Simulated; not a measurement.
**ZrZn: response to strain**

ZrZn is deformed so: equal xy, yz and zx engineering shear strains of +1.5 %. What stress and forces result, by LAPW, PAW and all-electron datasets made for the crystal?

Program: an electronic-structure code. Level of theory: DFT PBE, scalar-relativistic. These are calculated values, not measurements.

## Step 1: The system as given

Symmetry: Pm-3m, No. 221, cubic system. The conventional cell has a = 3.336 Å, b = 3.336 Å, c = 3.336 Å, α = 90.00°, β = 90.00°, γ = 90.00°. Zr (site symmetry m-3m) is surrounded by 8 Zn at 2.89 Å. Around Zn (site symmetry m-3m) lie 8 Zr at 2.89 Å.

Structure file:

```
CELL_PARAMETERS angstrom
3.33600 0.00000 0.00000
0.00000 3.33600 0.00000
0.00000 0.00000 3.33600
ATOMIC_POSITIONS crystal
Zr 0.50000 0.50000 0.50000
Zn 0.00000 0.00000 0.00000
```

Atoms are numbered in the order of the input: Zr1, Zn2.

## Step 2: The deformed structure

Space group Pm-3m before, R-3m after.

## Step 3: LAPW, all electrons

File input.yaml:

```yaml
crystal:
  lattice:
    - [3.336, 0.02502, 0.02502]
    - [0.02502, 3.336, 0.02502]
    - [0.02502, 0.02502, 3.336]
  atoms:
    - { symbol: Zr, position: [0.5, 0.5, 0.5] }
    - { symbol: Zn, position: [0.0, 0.0, 0.0] }
kpoints:
  mp_grid: { grid: [10, 10, 10] }
scf:
  occupations: { method: fermi_dirac, width: 0.08 }
hamiltonian:
  xc: pbe
  pseudopotentials: { kind: all_electron, lapw: { basis_error: 0.0005 } }
output:
  forces: true
  stress: true
  eigenvalues: true
```

Output (excerpt; [...] marks lines left out):

```text
LAPW: plane waves up to 7.813 Å⁻¹, error target 5.0e-4 eV per atom; small_component_spin mean_spin; Zn in spheres of 1.452 Å, 20 of its electrons in bands, Dirac shells []; Zr in spheres of 1.423 Å, 28 of its electrons in bands, Dirac shells []
[...]
Pseudopotentials: kind: all_electron
Pseudopotential: Zr, LAPW, valence charge 28, Koelling and Harmon's equation, gaussian nucleus
Pseudopotential: Zn, LAPW, valence charge 20, Koelling and Harmon's equation, gaussian nucleus
Functional definition: PBE
[...]
Crystal: 2 atoms, lattice volume = 37.120 Å³
Basis set: ecut = 232.583233806683 eV, 299 PW (Γ), exchange–correlation at level 2
Bands: 29, of which v1, the nominal top of the filled ones, is band 24 counted from 1 (23 counted from 0)
Symmetry: 12 space group operations
Space group: R-3m (ITA 166), of the structure as read, at distance tolerance 3.3e-5 Å
k-points: 116 of 1000
[...]
SCF iter   1: F=—  HF=-146801.113337 eV  |F-HF|=—  |Δ(HF+E_count)|=         —  Δρ=1.85e-2  dr2=1.10e-1  ethr=2.28e-4  ⟨swp⟩=2.8  Hψ=21518  notcnv=0
[...]
the basis was enlarged: its passes take 222.8 KiB over the memory plan, 1 of 1 planned eigensolver slots
[...]
SCF iter  10: F=-146800.709270 eV  HF=-146800.709270 eV  |F-HF|=7.86e-10  |Δ(HF+E_count)|=   5.23e-8  Δρ=4.39e-6  dr2=1.10e-8  ethr=2.92e-10  ⟨swp⟩=2.0  Hψ=10039  notcnv=0
[...]
the search or the solves at the SCF's close seem to have found levels that the self-consistency loop had missed (the run counts 1). By its estimate they hold under 1e-12 electrons; where the run keeps them, the occupations were computed again with them
SCF converged after 10 iterations
Free energy (F): -146800.709270 eV
[...]
E sigma→0 (E₀):  -146800.701970 eV
Entropy (-TS):   -0.014600 eV (-7.300 meV/atom)
Fermi energy:    15.450574 eV
[...]
--- Forces (eV/Å), atoms counted from 1 ---
  atom   1  Zr    -0.00000000    -0.00000000    -0.00000000
  atom   2  Zn     0.00000000    -0.00000000    -0.00000000
[...]
--- Stress (GPa, compression-positive) ---
        0.319684      -0.988233      -0.988233
       -0.988233       0.319684      -0.988233
       -0.988233      -0.988233       0.319684
  P = ⅓ Tr σ = 0.3197 GPa (3.197 kbar)
--- Band table (eV; the first three rows and the last of 116) ---
[...]
```

It took 30 s on 1 thread, shared host.

In short: pressure 0.32 GPa; no gap.

## Step 4: PAW with frozen cores

Edit input.yaml of step 3 so:

```diff
@@ -14,3 +14,3 @@
   xc: pbe
-  pseudopotentials: { kind: all_electron, lapw: { basis_error: 0.0005 } }
+  pseudopotentials: { kind: paw }
 output:
@@ -19 +19,2 @@
   eigenvalues: true
+  efg: { contact_densities: true }
```

Output (excerpt; [...] marks lines left out):

```text
Zr: output.efg is read without spin–orbit coupling, which moves field gradients at and beside such atoms by some per cent and up to a factor of two; PAW files take it under magnetization.noncollinear and magnetization.spin_orbit
[...]
Pseudopotentials: kind: paw
Pseudopotential: Zr, paw, valence charge 12, recommended cutoff 420 eV (normal)
Pseudopotential: Zn, paw, valence charge 12, recommended cutoff 420 eV (normal)
Functional definition: PBE
[...]
Crystal: 2 atoms, lattice volume = 37.120 Å³
Basis set: ecut = 420 eV, 739 PW (Γ), exchange–correlation on 48×48×48 points (8 copies of the dense FFT grid, shifted against one another)
Bands: 16, of which v1, the nominal top of the filled ones, is band 12 counted from 1 (11 counted from 0)
Symmetry: 12 space group operations
Space group: R-3m (ITA 166), of the structure as read, at distance tolerance 3.3e-5 Å
k-points: 116 of 1000
[...]
--- Forces (eV/Å), atoms counted from 1 ---
  atom   1  Zr    -0.00000000     0.00000000     0.00000000
  atom   2  Zn    -0.00000000     0.00000000    -0.00000000
[...]
--- Stress (GPa, compression-positive) ---
        0.313056      -0.988815      -0.988815
       -0.988815       0.313056      -0.988815
       -0.988815      -0.988815       0.313056
  P = ⅓ Tr σ = 0.3131 GPa (3.131 kbar)
--- PAW observables at the nuclei: V_zz in 10²¹ V/m², potentials from the cell's mean, atoms counted from 1 ---
  atom   1  Zr V_zz =    +0.228201   η = 0.0000   by run symmetry: allowed
            electrostatic potential = -5927.694758 V   contact ρ = 490521.744816 e/Å³
  atom   2  Zn V_zz =    -0.043222   η = 0.0000   by run symmetry: allowed
            electrostatic potential = -3948.457389 V   contact ρ = 166626.037177 e/Å³
--- Band table (eV; the first three rows and the last of 116) ---
  k-point 0: bands = ["-35.7224", "-13.5951", "-13.5951", "-13.5738", "5.3193", "5.9195", "5.9195", "6.2459", "6.2459", "6.2813", "12.2987", "12.2987", "16.6067", "16.6067", "16.6508", "18.6573"]
[...]
```

Wall time 4.5 s (1 thread, shared host).

In short: pressure 0.31 GPa; no gap; Vzz Zr1 0.23 (η = 0.00), Zn2 -0.04 (η = 0.00) (10²¹ V/m²).

## Step 5: Datasets made for this crystal

Edit input.yaml of step 4 so:

```diff
@@ -14,3 +14,3 @@
   xc: pbe
-  pseudopotentials: { kind: paw }
+  pseudopotentials: { kind: all_electron, datasets: crystal }
 output:
```

Output (excerpt; [...] marks lines left out):

```text
[...]
band count auto-derived: 17 (N_el = 24.0; filled up to band 12; 16 by the electrons, moments and atoms)
Zr: output.efg is read without spin–orbit coupling, which moves field gradients at and beside such atoms by some per cent and up to a factor of two; PAW files take it under magnetization.noncollinear and magnetization.spin_orbit
[...]
Pseudopotentials: kind: all_electron
Pseudopotential: Zr, paw, valence charge 12, recommended cutoff 240 eV (normal), Koelling and Harmon's equation, gaussian nucleus
Pseudopotential: Zn, paw, valence charge 12, recommended cutoff 240 eV (normal), Koelling and Harmon's equation, gaussian nucleus
Functional definition: PBE
[...]
Crystal: 2 atoms, lattice volume = 37.120 Å³
Basis set: ecut = 240 eV, 317 PW (Γ), exchange–correlation on 36×36×36 points (8 copies of the dense FFT grid, shifted against one another)
[...]
--- Forces (eV/Å), atoms counted from 1 ---
  atom   1  Zr     0.00000000     0.00000000     0.00000000
  atom   2  Zn    -0.00000000    -0.00000000     0.00000000
[...]
--- Stress (GPa, compression-positive) ---
        0.321194      -0.988351      -0.988351
       -0.988351       0.321194      -0.988351
       -0.988351      -0.988351       0.321194
  P = ⅓ Tr σ = 0.3212 GPa (3.212 kbar)
--- PAW observables at the nuclei: V_zz in 10²¹ V/m², potentials from the cell's mean, atoms counted from 1 ---
  atom   1  Zr V_zz =    +0.229161   η = 0.0000   by run symmetry: allowed
            electrostatic potential = -5927.692820 V   contact ρ = 490588.545010 e/Å³
  atom   2  Zn V_zz =    -0.052151   η = 0.0000   by run symmetry: allowed
            electrostatic potential = -3948.567304 V   contact ρ = 166697.467533 e/Å³
--- Band table (eV; the first three rows and the last of 116) ---
  k-point 0: bands = ["-33.4578", "-11.3307", "-11.3307", "-11.3095", "7.5833", "8.1978", "8.1978", "8.5264", "8.5264", "8.5609", "14.5646", "14.5646", "18.8724", "18.8724", "18.9164"]
[...]
```

Run time: 12 s. Hardware: 1 thread, shared host.

In short: pressure 0.32 GPa; no gap; Vzz Zr1 0.23 (η = 0.00), Zn2 -0.05 (η = 0.00) (10²¹ V/m²).

## Step 6: Side by side

Stress (GPa, compression positive):

```
          method    xx    yy    zz     yz     xz     xy
            LAPW  0.32  0.32  0.32  -0.99  -0.99  -0.99
             PAW  0.31  0.31  0.31  -0.99  -0.99  -0.99
crystal datasets  0.32  0.32  0.32  -0.99  -0.99  -0.99
```

```
          method  pressure (GPa)  Vzz Zr1 (10²¹ V/m²)  Vzz Zn2 (10²¹ V/m²)  SCF cycles, all passes   time
            LAPW            0.32                    –                    –                      10   30 s
             PAW            0.31                 0.23                -0.04                       6  4.5 s
crystal datasets            0.32                 0.23                -0.05                       9   12 s
```

## Step 7: What came out

```
                                 quantity                                           value
                                 pressure  LAPW 0.32, PAW 0.31, crystal datasets 0.32 GPa
largest shear or deviatoric stress (LAPW)                                        0.99 GPa
```

The largest part of the stress beyond the pressure is 0.99 GPa in size; the atoms are carried along and not relaxed. No run of the undeformed cell stands beside it, so the pressure holds what the given cell had before the change. PAW: stress within 0.01 GPa of LAPW. Crystal datasets: stress within 0.01 GPa of LAPW.
